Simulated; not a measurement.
# GeF2: a trial structure relaxed, part 2 of 4

Aim: relax GeF2 from this start, structure reported for this formula (P2_12_12_1, No. 19), and see where it ends.

DFT PBE, scalar-relativistic, plane waves, PAW. The steps go on from the part before.

**3. Coarse relaxation**

The input, input.yaml:

```yaml
crystal:
  lattice:
    - [4.682, 0.0, 0.0]
    - [0.0, 5.158, 0.0]
    - [0.0, 0.0, 8.312]
  atoms:
    - { symbol: Ge, position: [0.234, 0.0083, 0.1311] }
    - { symbol: Ge, position: [0.266, 0.9917, 0.6311] }
    - { symbol: Ge, position: [0.734, 0.4917, 0.8689] }
    - { symbol: Ge, position: [0.766, 0.5083, 0.3689] }
    - { symbol: F, position: [0.971, 0.083, 0.982] }
    - { symbol: F, position: [0.529, 0.917, 0.482] }
    - { symbol: F, position: [0.471, 0.417, 0.018] }
    - { symbol: F, position: [0.029, 0.583, 0.518] }
    - { symbol: F, position: [0.067, 0.246, 0.279] }
    - { symbol: F, position: [0.433, 0.754, 0.779] }
    - { symbol: F, position: [0.567, 0.254, 0.721] }
    - { symbol: F, position: [0.933, 0.746, 0.221] }
basis:
  ecutwfc: 420
kpoints:
  mp_grid: { grid: [4, 4, 2] }
hamiltonian:
  xc: pbe
scf:
  occupations: { method: gaussian, width: 0.1 }
  lower_state_search: "off"
output:
  forces: true
  stress: true
  eigenvalues: true
relax:
  adjacent_minimum: "off"
  f_tol: 0.04
  max_steps: 70
  cell: { stress_tol: 0.4 }
```

Launch:

```sh
> dft run input.yaml --threads 1 --pin off --max-ram 2560MiB --backend cpu --events-out ev --progress --plain --runs-dir out
```

What it wrote:

```text
Warning: RAYON_NUM_THREADS=1 ignored (pool sized by the plan → 1); use --threads N
Engine: dft, x86_64-unknown-linux-gnu
Pseudopotentials: kind: paw
Pseudopotential: Ge, paw, valence charge 14, recommended cutoff 420 eV (normal), Ge.paw
Pseudopotential: F, paw, valence charge 7, recommended cutoff 420 eV (normal), F.paw
Functional definition: PBE
  parameter kappa = 0.804
  parameter beta = 0.06672455060314922
  exchange = pbe_x(kappa = kappa, mu = beta*pi^2/3)
  correlation = pbe_c(beta = beta)
Crystal: 12 atoms, lattice volume = 200.733 Å³
Basis set: ecut = 420 eV, 3909 PW (Γ), exchange–correlation on 64×72×120 points (8 copies of the dense FFT grid, shifted against one another)
Bands: 68, of which v1, the nominal top of the filled ones, is band 56 counted from 1 (55 counted from 0)
Symmetry: 4 space group operations
Space group: P212121 (ITA 19), of the structure as read, at distance tolerance 5.9e-5 Å
k-points: 18 of 32
Non-local potential: Ge, projectors of the file, l = 0: 2, l = 1: 2, l = 2: 3, l = 3: 1
Non-local potential: F, projectors of the file, l = 0: 2, l = 1: 2, l = 2: 1
PAW form: soft (Blöchl's): semilocal exchange-correlation on the pseudo side does not see the compensation charge
PAW one-centre angular grid: Ge, 590 points (default); XC on 64 Gauss nodes
PAW one-centre angular grid: F, 110 points (default); XC on 64 Gauss nodes
Initial density: superposition of atomic densities (neutral atoms: chi_scale 0, normalization atom), corrected by the library's trained network
Initial wavefunctions: pseudopotential atomic-orbital guess
Functional: x = pbe(κ = 0.804, μ = 0.2195149727645171), c = pbe(β = 0.06672455060314922)
SCF iter   1: F=—  HF=-23649.508195 eV  |F-HF|=—  |Δ(HF+E_count)|=         —  Δρ=1.70e-3  dr2=2.17e-3  ethr=1.77e-3  ⟨swp⟩=6.1  Hψ=4489  notcnv=0
preconditioner: auto → Resta (q_TF=auto, 2.475 Å⁻¹)  ε∞=2.9  [insulator: Δε(μ)=4.143 eV  Ē_g=19.903 eV  σ=0.100 eV  W_gap=1.00  n_scr=48 (ndim 8)  ℏωp=27.7 eV  f_vac=0.187  D(μ)=0.00/eV (n_scr^D=0)  ε∞_Penn≈2.9]
SCF iter   2: F=—  HF=-23649.512307 eV  |F-HF|=—  |Δ(HF+E_count)|=   4.11e-3  Δρ=8.56e-4  dr2=5.53e-4  ethr=1.94e-6  ⟨swp⟩=3.0  Hψ=2471  notcnv=0
SCF iter   3: F=—  HF=-23649.513328 eV  |F-HF|=—  |Δ(HF+E_count)|=   1.02e-3  Δρ=2.42e-4  dr2=7.37e-5  ethr=4.94e-7  ⟨swp⟩=2.0  Hψ=1969  notcnv=0
SCF iter   4: F=—  HF=-23649.513524 eV  |F-HF|=—  |Δ(HF+E_count)|=   1.96e-4  Δρ=7.88e-5  dr2=1.10e-5  ethr=6.58e-8  ⟨swp⟩=2.0  Hψ=2113  notcnv=0
SCF iter   5: F=—  HF=-23649.513532 eV  |F-HF|=—  |Δ(HF+E_count)|=   7.88e-6  Δρ=3.85e-5  dr2=2.05e-6  ethr=9.86e-9  ⟨swp⟩=2.0  Hψ=1609  notcnv=0
SCF iter   6: F=—  HF=-23649.513534 eV  |F-HF|=—  |Δ(HF+E_count)|=   2.40e-6  Δρ=1.39e-5  dr2=2.32e-7  ethr=1.83e-9  ⟨swp⟩=2.0  Hψ=1614  notcnv=0
SCF iter   7: F=-23649.513534 eV  HF=-23649.513534 eV  |F-HF|=2.38e-8  |Δ(HF+E_count)|=   4.69e-8  Δρ=4.28e-6  dr2=2.49e-8  ethr=8.93e-11  ⟨swp⟩=7.8  Hψ=4592  notcnv=0
SCF 1 converged in 7 iterations: F = -23649.513534 eV  dr2 = 2.49e-8
relax step   1: F+E_penalty+E_count = -23649.51353413 eV  Δ(F+E_penalty+E_count) = +0.000e0 eV  max|allowed force component| = 7.762e-1 eV/Å  Δτ_max = 0.0000 Å  P = +4.448 GPa  Ω = 200.733 Å³  (7 SCF iters, dr2 threshold 1.00e-7 eV, accepted)
Crystal: 12 atoms, lattice volume = 220.219 Å³
Basis set: ecut = 420 eV, 4305 PW (Γ), exchange–correlation on 64×72×120 points (8 copies of the dense FFT grid, shifted against one another)
Initial density: handed on by an earlier stage of this run
Initial wavefunctions: those handed on with the density
iter 1 solved again at ethr=4.31e-4 eV; its pass at ethr=3.10e-3 eV (dr2=4.83e-1 eV) is discarded
SCF iter   1: F=—  HF=-23649.754460 eV  |F-HF|=—  |Δ(HF+E_count)|=         —  Δρ=1.73e-2  dr2=4.87e-1  ethr=4.31e-4  ⟨swp⟩=1.0  Hψ=5223  notcnv=0
preconditioner: auto → Resta (q_TF=auto, 2.438 Å⁻¹)  ε∞=2.8  [insulator: Δε(μ)=4.063 eV  Ē_g=19.719 eV  σ=0.100 eV  W_gap=1.00  n_scr=48 (ndim 8)  ℏωp=26.5 eV  f_vac=0.261  D(μ)=0.00/eV (n_scr^D=0)  ε∞_Penn≈2.8]
SCF iter   2: F=—  HF=-23649.624518 eV  |F-HF|=—  |Δ(HF+E_count)|=   1.30e-1  Δρ=7.82e-3  dr2=7.81e-2  ethr=4.31e-4  ⟨swp⟩=3.1  Hψ=2225  notcnv=0
SCF iter   3: F=—  HF=-23649.612009 eV  |F-HF|=—  |Δ(HF+E_count)|=   1.25e-2  Δρ=2.48e-3  dr2=9.93e-3  ethr=6.98e-5  ⟨swp⟩=2.0  Hψ=2523  notcnv=0  defer=123
SCF iter   4: F=—  HF=-23649.611214 eV  |F-HF|=—  |Δ(HF+E_count)|=   7.95e-4  Δρ=7.72e-4  dr2=1.04e-3  ethr=8.86e-6  ⟨swp⟩=2.0  Hψ=1605  notcnv=0  defer=123
SCF iter   5: F=—  HF=-23649.612705 eV  |F-HF|=—  |Δ(HF+E_count)|=   1.49e-3  Δρ=1.22e-4  dr2=4.46e-5  ethr=9.24e-7  ⟨swp⟩=2.0  Hψ=1605  notcnv=0  defer=123
SCF iter   6: F=—  HF=-23649.612748 eV  |F-HF|=—  |Δ(HF+E_count)|=   4.23e-5  Δρ=7.44e-5  dr2=8.82e-6  ethr=3.98e-8  ⟨swp⟩=2.0  Hψ=2109  notcnv=0  defer=123
SCF iter   7: F=-23649.612745 eV  HF=-23649.612744 eV  |F-HF|=6.90e-7  |Δ(HF+E_count)|=   3.53e-6  Δρ=2.19e-5  dr2=8.47e-7  ethr=1.07e-9  ⟨swp⟩=7.9  Hψ=5880  notcnv=0
SCF 2 converged in 7 iterations: F = -23649.612745 eV  dr2 = 8.47e-7
relax step   2: F+E_penalty+E_count = -23649.61274467 eV  Δ(F+E_penalty+E_count) = -9.921e-2 eV  max|allowed force component| = 4.770e-1 eV/Å  Δτ_max = 0.0872 Å  P = +1.016 GPa  Ω = 220.219 Å³  energy of the carried Pulay correction = -5.556e-2 eV  (7 SCF iters, dr2 threshold 1.20e-6 eV, accepted)
Crystal: 12 atoms, lattice volume = 216.953 Å³
Basis set: ecut = 420 eV, 4213 PW (Γ), exchange–correlation on 64×72×120 points (8 copies of the dense FFT grid, shifted against one another)
iter 1 solved again at ethr=3.66e-5 eV; its pass at ethr=3.10e-3 eV (dr2=4.10e-2 eV) is discarded
SCF iter   1: F=—  HF=-23649.669113 eV  |F-HF|=—  |Δ(HF+E_count)|=         —  Δρ=6.42e-3  dr2=4.06e-2  ethr=3.66e-5  ⟨swp⟩=1.0  Hψ=5293  notcnv=0
preconditioner: auto → Resta (q_TF=auto, 2.444 Å⁻¹)  ε∞=2.9  [insulator: Δε(μ)=4.184 eV  Ē_g=19.603 eV  σ=0.100 eV  W_gap=1.00  n_scr=48 (ndim 8)  ℏωp=26.7 eV  f_vac=0.234  D(μ)=0.00/eV (n_scr^D=0)  ε∞_Penn≈2.9]
SCF iter   2: F=—  HF=-23649.660176 eV  |F-HF|=—  |Δ(HF+E_count)|=   8.94e-3  Δρ=2.83e-3  dr2=5.71e-3  ethr=3.63e-5  ⟨swp⟩=2.8  Hψ=2276  notcnv=0
SCF iter   3: F=—  HF=-23649.660154 eV  |F-HF|=—  |Δ(HF+E_count)|=   2.15e-5  Δρ=8.22e-4  dr2=5.80e-4  ethr=5.10e-6  ⟨swp⟩=2.0  Hψ=2231  notcnv=0
SCF iter   4: F=—  HF=-23649.661069 eV  |F-HF|=—  |Δ(HF+E_count)|=   9.14e-4  Δρ=2.63e-4  dr2=4.52e-5  ethr=5.17e-7  ⟨swp⟩=2.0  Hψ=1774  notcnv=0
SCF iter   5: F=—  HF=-23649.661127 eV  |F-HF|=—  |Δ(HF+E_count)|=   5.83e-5  Δρ=4.98e-5  dr2=3.34e-6  ethr=4.04e-8  ⟨swp⟩=2.1  Hψ=1976  notcnv=0
SCF iter   6: F=-23649.661128 eV  HF=-23649.661129 eV  |F-HF|=2.87e-7  |Δ(HF+E_count)|=   1.71e-6  Δρ=2.53e-5  dr2=9.44e-7  ethr=1.07e-9  ⟨swp⟩=6.0  Hψ=5110  notcnv=0
SCF 3 converged in 6 iterations: F = -23649.661128 eV  dr2 = 9.44e-7
relax step   3: F+E_penalty+E_count = -23649.66112832 eV  Δ(F+E_penalty+E_count) = -4.838e-2 eV  max|allowed force component| = 2.986e-1 eV/Å  Δτ_max = 0.0344 Å  P = +0.636 GPa  Ω = 216.953 Å³  energy of the carried Pulay correction = -4.661e-2 eV  (6 SCF iters, dr2 threshold 1.20e-6 eV, accepted)
[... from here on, the SCF cycles and remarks between the steps are left out ...]
relax step   4: F+E_penalty+E_count = -23649.69999787 eV  Δ(F+E_penalty+E_count) = -3.887e-2 eV  max|allowed force component| = 7.248e-2 eV/Å  Δτ_max = 0.0416 Å  P = +0.107 GPa  Ω = 213.302 Å³  energy of the carried Pulay correction = -3.643e-2 eV  (7 SCF iters, dr2 threshold 1.20e-6 eV, accepted)
relax step   5: F+E_penalty+E_count = -23649.70343171 eV  Δ(F+E_penalty+E_count) = -3.434e-3 eV  max|allowed force component| = 7.584e-2 eV/Å  Δτ_max = 0.1070 Å  P = -0.205 GPa  Ω = 213.600 Å³  energy of the carried Pulay correction = -3.727e-2 eV  (7 SCF iters, dr2 threshold 3.28e-7 eV, accepted)
relax step   6: F+E_penalty+E_count = -23649.71755322 eV  Δ(F+E_penalty+E_count) = -1.412e-2 eV  max|allowed force component| = 4.102e-2 eV/Å  Δτ_max = 0.0336 Å  P = +0.036 GPa  Ω = 212.264 Å³  energy of the carried Pulay correction = -3.351e-2 eV  (7 SCF iters, dr2 threshold 5.68e-7 eV, accepted)
relax step   7: F+E_penalty+E_count = -23649.72394308 eV  Δ(F+E_penalty+E_count) = -6.390e-3 eV  max|allowed force component| = 1.319e-2 eV/Å  Δτ_max = 0.0533 Å  P = -0.083 GPa  Ω = 212.608 Å³  energy of the carried Pulay correction = -3.448e-2 eV  (8 SCF iters, dr2 threshold 1.05e-7 eV, accepted)
relax step   8: F+E_penalty+E_count = -23649.77662529 eV  Δ(F+E_penalty+E_count) = -5.268e-2 eV  max|allowed force component| = 1.387e-2 eV/Å  Δτ_max = 0.0000 Å  P = +0.390 GPa  Ω = 212.608 Å³  stress off target by 6.72e-1 GPa  SCF on the basis re-selected at this cell (its energy is not comparable with the rows above)  (7 SCF iters)
relax step   9: F+E_penalty+E_count = -23649.77705119 eV  Δ(F+E_penalty+E_count) = -4.259e-4 eV  max|allowed force component| = 1.049e-2 eV/Å  Δτ_max = 0.0420 Å  P = +0.213 GPa  Ω = 216.718 Å³  energy of the carried Pulay correction = -1.260e-2 eV  (7 SCF iters, dr2 threshold 1.13e-6 eV, accepted)
relax step  10: F+E_penalty+E_count = -23649.76310914 eV  Δ(F+E_penalty+E_count) = +1.394e-2 eV  max|allowed force component| = 2.243e-2 eV/Å  Δτ_max = 0.0277 Å  P = -0.107 GPa  Ω = 221.785 Å³  energy of the carried Pulay correction = -3.073e-2 eV  (9 SCF iters, accepted)
relax step  11: F+E_penalty+E_count = -23649.75663913 eV  Δ(F+E_penalty+E_count) = +6.470e-3 eV  max|allowed force component| = 9.270e-2 eV/Å  Δτ_max = 0.0404 Å  P = +0.428 GPa  Ω = 222.545 Å³  energy of the carried Pulay correction = -3.369e-2 eV  (9 SCF iters, rejected (line search))
relax step  12: F+E_penalty+E_count = -23649.76348191 eV  Δ(F+E_penalty+E_count) = -3.728e-4 eV  max|allowed force component| = 6.643e-3 eV/Å  Δτ_max = 0.0093 Å  P = -0.004 GPa  Ω = 221.795 Å³  energy of the carried Pulay correction = -3.074e-2 eV  (9 SCF iters, accepted)
iter 1 solved again at ethr=1.62e-7 eV; its pass at ethr=3.10e-3 eV (dr2=1.81e-4 eV) is discarded
SCF iter   1: F=—  HF=-23649.738590 eV  |F-HF|=—  |Δ(HF+E_count)|=         —  Δρ=1.01e-3  dr2=1.52e-4  ethr=1.62e-7  ⟨swp⟩=2.7  Hψ=7432  notcnv=0
preconditioner: auto → Resta (q_TF=auto, 2.435 Å⁻¹)  ε∞=2.8  [insulator: Δε(μ)=4.083 eV  Ē_g=19.484 eV  σ=0.100 eV  W_gap=1.00  n_scr=48 (ndim 8)  ℏωp=26.4 eV  f_vac=0.255  D(μ)=0.00/eV (n_scr^D=0)  ε∞_Penn≈2.8]
SCF iter   2: F=—  HF=-23649.781129 eV  |F-HF|=—  |Δ(HF+E_count)|=   4.25e-2  Δρ=4.92e-4  dr2=4.95e-5  ethr=1.36e-7  ⟨swp⟩=2.0  Hψ=1872  notcnv=0
SCF iter   3: F=—  HF=-23649.795327 eV  |F-HF|=—  |Δ(HF+E_count)|=   1.42e-2  Δρ=2.37e-4  dr2=6.02e-6  ethr=4.42e-8  ⟨swp⟩=2.0  Hψ=1728  notcnv=0
SCF iter   4: F=—  HF=-23649.799937 eV  |F-HF|=—  |Δ(HF+E_count)|=   4.61e-3  Δρ=1.48e-5  dr2=2.60e-7  ethr=5.38e-9  ⟨swp⟩=2.0  Hψ=1768  notcnv=0
SCF iter   5: F=—  HF=-23649.799937 eV  |F-HF|=—  |Δ(HF+E_count)|=   1.42e-7  Δρ=2.75e-6  dr2=2.23e-8  ethr=2.32e-10  ⟨swp⟩=2.0  Hψ=2232  notcnv=0
SCF iter   6: F=-23649.799937 eV  HF=-23649.799937 eV  |F-HF|=5.22e-9  |Δ(HF+E_count)|=   1.70e-8  Δρ=1.63e-6  dr2=6.60e-9  ethr=6.86e-12  ⟨swp⟩=4.1  Hψ=3836  notcnv=0
SCF 13 converged in 6 iterations: F = -23649.799937 eV  dr2 = 6.60e-9
relax step  13: F+E_penalty+E_count = -23649.79993729 eV  Δ(F+E_penalty+E_count) = -3.646e-2 eV  max|allowed force component| = 6.118e-3 eV/Å  Δτ_max = 0.0000 Å  P = +0.124 GPa  Ω = 221.795 Å³  stress off target by 2.87e-1 GPa  SCF on the basis re-selected at this cell (its energy is not comparable with the rows above)  (6 SCF iters)
basis re-selected at this cell: Δ(F+E_penalty+E_count) = -3.646e-2 eV, ΔP = +0.128 GPa vs the last step (what re-selecting the basis moved, of the pressure what is left beyond the Pulay correction that the steps carried, after the strain that the cell walked since its last selection, with what the two solves' SCF thresholds leave and, on support functions, any second-order correction that the steps lacked; it is no measure of the basis error at this ecutwfc). This SCF's stress stands 2.87e-1 GPa from its target on what of the cell is left free (relax.cell.stress_tol is 4.00e-1 GPa) and its largest allowed force component is 6.12e-3 eV/Å (relax.f_tol is 4.00e-2 eV/Å): within both
SCF converged after 6 iterations
Free energy (F): -23649.799937 eV
Harris-Foulkes:  -23649.799937 eV  (|F-HF|=5.22e-9)
Internal energy: -23649.799937 eV  (E = F + TS)
E sigma→0 (E₀):  -23649.799937 eV
Fermi energy:    3.901379 eV
--- Per-component energies (eV) ---
  E_band       = -1298.098419
  E_kinetic    = 2079.353779
  E_local      = -16719.726397  (includes V_loc(G=0)·N_el)
  E_nonlocal   = 2242.430977
  E_hartree    = 6951.809512
  E_xc         = -934.173019
  E_vxc        = -1066.419528  (∫ρ·V_xc dr)
  E_paw        = -9660.637250  (= ΣΔE_a)
  E_vpaw       = -1737.382673  (= ΣTr[D̂ρ^β])
  E_aug_tail   = 0.018098  (compensation charges beyond the density's cutoff)
  E_ewald      = -7608.875638
  E_smearing   = -0.000000  (= −TS)
  E_closure    = 0.000000  (closes the sum)
  Σ components = -23649.799937   (vs F -23649.799937, Δ=0.00e0)
--- Forces (eV/Å), atoms counted from 1 ---
  atom   1  Ge     0.00026599     0.00500897    -0.00611766
  atom   2  Ge    -0.00026599    -0.00500897    -0.00611766
  atom   3  Ge     0.00026599    -0.00500897     0.00611766
  atom   4  Ge    -0.00026599     0.00500897     0.00611766
  atom   5  F      0.00152487    -0.00231594     0.00070979
  atom   6  F     -0.00152487     0.00231594     0.00070979
  atom   7  F      0.00152487     0.00231594    -0.00070979
  atom   8  F     -0.00152487    -0.00231594    -0.00070979
  atom   9  F     -0.00032250     0.00055209     0.00279006
  atom  10  F      0.00032250    -0.00055209     0.00279006
  atom  11  F     -0.00032250    -0.00055209    -0.00279006
  atom  12  F      0.00032250     0.00055209    -0.00279006
  max |Σ_I F_I| component: 2.17e-18 eV/Å
--- Stress (GPa, compression-positive) ---
        0.286771      -0.000000      -0.000000
       -0.000000       0.048539       0.000000
       -0.000000       0.000000       0.036213
  P = ⅓ Tr σ = 0.1238 GPa (1.238 kbar)
--- Band table (eV; the first three rows and the last of 18) ---
  k-point 0: bands = ["-21.9019", "-21.9006", "-21.8713", "-21.8711", "-21.8507", "-21.7139", "-21.6994", "-21.6277", "-21.5299", "-21.5288", "-21.5285", "-21.5282", "-21.4699", "-21.4692", "-21.4686", "-21.4664", "-21.4254", "-21.4218", "-21.4216", "-21.4181", "-20.8530", "-20.5280", "-20.4476", "-19.9938", "-19.8910", "-19.8890", "-19.8499", "-19.8207", "-6.7585", "-5.7619", "-5.7533", "-3.7284", "-3.5654", "-3.2803", "-2.9747", "-2.9204", "-2.2429", "-2.1028", "-1.9933", "-1.8569", "-1.7823", "-1.7601", "-1.7479", "-1.5744", "-1.4356", "-1.3997", "-1.2933", "-1.1544", "-0.9586", "-0.8920", "-0.8569", "-0.8340", "-0.7079", "0.7244", "0.8810", "1.8616", "6.6045", "6.7164", "6.7912", "7.0630", "7.0894", "7.1327", "8.2127", "8.8494", "9.2902", "9.3278", "9.4026", "9.6791"]
  k-point 1: bands = ["-21.8993", "-21.8993", "-21.8832", "-21.8832", "-21.7889", "-21.7889", "-21.6471", "-21.6471", "-21.5292", "-21.5292", "-21.5284", "-21.5284", "-21.4700", "-21.4700", "-21.4671", "-21.4671", "-21.4242", "-21.4242", "-21.4192", "-21.4192", "-20.7497", "-20.7497", "-20.1848", "-20.1848", "-19.8776", "-19.8776", "-19.8242", "-19.8242", "-6.5043", "-6.5043", "-4.6484", "-4.6484", "-3.4136", "-3.4136", "-2.7425", "-2.7425", "-2.1590", "-2.1590", "-2.0663", "-2.0663", "-1.8812", "-1.8812", "-1.5504", "-1.5504", "-1.3063", "-1.3063", "-1.1678", "-1.1678", "-1.1169", "-1.1169", "-0.8380", "-0.8380", "-0.0946", "-0.0946", "1.5534", "1.5534", "6.5499", "6.5499", "6.9167", "6.9167", "7.8528", "7.8528", "7.9114", "7.9114", "8.6153", "8.6153", "9.8999", "9.8999"]
  k-point 2: bands = ["-21.9054", "-21.9027", "-21.8695", "-21.8682", "-21.8338", "-21.7392", "-21.6916", "-21.6409", "-21.5297", "-21.5290", "-21.5284", "-21.5282", "-21.4697", "-21.4691", "-21.4683", "-21.4667", "-21.4250", "-21.4225", "-21.4214", "-21.4190", "-20.7981", "-20.5666", "-20.3805", "-20.0667", "-19.9124", "-19.9087", "-19.8256", "-19.8039", "-6.6288", "-5.9337", "-5.5535", "-4.2281", "-3.5441", "-3.3626", "-2.8801", "-2.7338", "-2.2953", "-2.1029", "-2.0849", "-2.0736", "-1.7751", "-1.7477", "-1.5980", "-1.5365", "-1.3730", "-1.3323", "-1.2465", "-1.1243", "-1.0530", "-0.9612", "-0.8262", "-0.8050", "-0.3610", "0.8426", "0.8861", "1.6488", "6.0853", "6.4716", "6.8549", "7.0148", "7.6651", "7.8888", "8.3006", "8.6163", "8.7149", "8.9200", "9.3288", "9.5612"]
  k-point 17: bands = ["-21.8901", "-21.8901", "-21.8901", "-21.8901", "-21.7362", "-21.7362", "-21.7362", "-21.7362", "-21.5288", "-21.5288", "-21.5288", "-21.5288", "-21.4680", "-21.4680", "-21.4680", "-21.4680", "-21.4228", "-21.4228", "-21.4228", "-21.4228", "-20.4419", "-20.4419", "-20.4419", "-20.4419", "-19.8624", "-19.8624", "-19.8624", "-19.8624", "-5.7658", "-5.7658", "-5.7658", "-5.7658", "-3.1362", "-3.1362", "-3.1362", "-3.1362", "-2.3075", "-2.3075", "-2.3075", "-2.3075", "-1.4127", "-1.4127", "-1.4127", "-1.4127", "-1.1844", "-1.1844", "-1.1844", "-1.1844", "-0.9487", "-0.9487", "-0.9487", "-0.9487", "0.9181", "0.9181", "0.9181", "0.9181", "6.5041", "6.5041", "6.5041", "6.5041", "7.5992", "7.5992", "7.5992", "7.5992", "9.3207", "9.3207", "9.3207", "9.3207"]
--- Relaxed structure (11 steps of the walk, 10 accepted, 2 SCFs on fresh bases) ---
  F+E_penalty+E_count = -23649.79993729 eV   max|allowed force component| = 6.118e-3 eV/Å   (the final SCF, on the basis selected at the relaxed cell)
  cell:  # Å, volume = 221.7953 Å³
    - [4.975901163682479, -3.064682893296065e-32, 3.465093723575953e-33]
    - [-3.3762568055576895e-32, 5.299880467308076, 1.1264160950631872e-17]
    - [6.1516144874761456e-33, 1.815193986460877e-17, 8.410359123678763]
  atoms:
    - { symbol: Ge, position: [0.22414114605934995, 0.03562215917731592, 0.12395671037673389] }
    - { symbol: Ge, position: [0.27585885394065, 0.9643778408226841, 0.623956710376734] }
    - { symbol: Ge, position: [0.7241411460593499, 0.4643778408226841, 0.876043289623266] }
    - { symbol: Ge, position: [0.7758588539406498, 0.5356221591773158, 0.37604328962326616] }
    - { symbol: F, position: [0.9601932681446382, 0.13043182411352766, 0.9734406405319833] }
    - { symbol: F, position: [0.5398067318553615, 0.8695681758864722, 0.47344064053198315] }
    - { symbol: F, position: [0.46019326814463823, 0.36956817588647217, 0.026559359468016745] }
    - { symbol: F, position: [0.03980673185536152, 0.6304318241135276, 0.5265593594680167] }
    - { symbol: F, position: [0.10021405716064907, 0.26392290365908244, 0.27900272306079715] }
    - { symbol: F, position: [0.399785942839351, 0.7360770963409174, 0.7790027230607971] }
    - { symbol: F, position: [0.6002140571606489, 0.2360770963409175, 0.7209972769392029] }
    - { symbol: F, position: [0.8997859428393509, 0.7639229036590823, 0.22099727693920282] }
```

Run time: 3.9 min. Hardware: 1 thread of Intel Xeon Platinum 8375C at 2.90GHz (Ice Lake), shared host; peak memory 0.58 GiB.

Relaxation path:

```csv
step,E - E(step 1) (eV/cell),largest force component (eV/Å),pressure (GPa),volume (Å³)
1,0.0000,0.7762,4.45,200.73
2,-0.0992,0.4770,1.02,220.22
3,-0.1476,0.2986,0.64,216.95
4,-0.1865,0.0725,0.11,213.30
5,-0.1899,0.0758,-0.20,213.60
6,-0.2040,0.0410,0.04,212.26
7,-0.2104,0.0132,-0.08,212.61
8,-0.2631,0.0139,0.39,212.61
9,-0.2635,0.0105,0.21,216.72
10,-0.2496,0.0224,-0.11,221.79
11,-0.2431,0.0927,0.43,222.54
12,-0.2499,0.0066,0.00,221.80
13,-0.2864,0.0061,0.12,221.80
```

Step 1 is the start. Steps 8, 13 each repeat the geometry before them on a plane-wave basis chosen anew, so the energy can jump there without any move. Step 11 was tried and not accepted. The walk judges its steps with a correction for the finite basis (Pulay term) that this column leaves out, so accepted steps can climb here and lower ones be refused.

|  | before | after | change |
| --- | --- | --- | --- |
| a (Å) | 4.682 | 4.976 | +6.3 % |
| b (Å) | 5.158 | 5.300 | +2.8 % |
| c (Å) | 8.312 | 8.410 | +1.2 % |
| volume (Å³/atom) | 16.73 | 18.48 | +10.5 % |
| shortest distance (Å) | 1.789 | 1.883 | +5.2 % |
| space group (0.01 Å) | P2_12_12_1 | P2_12_12_1 | same |

Forces and stress were held to the start's 4 operations: a distortion of lower symmetry was not tested.

(Part 2 of 4 ends here.)
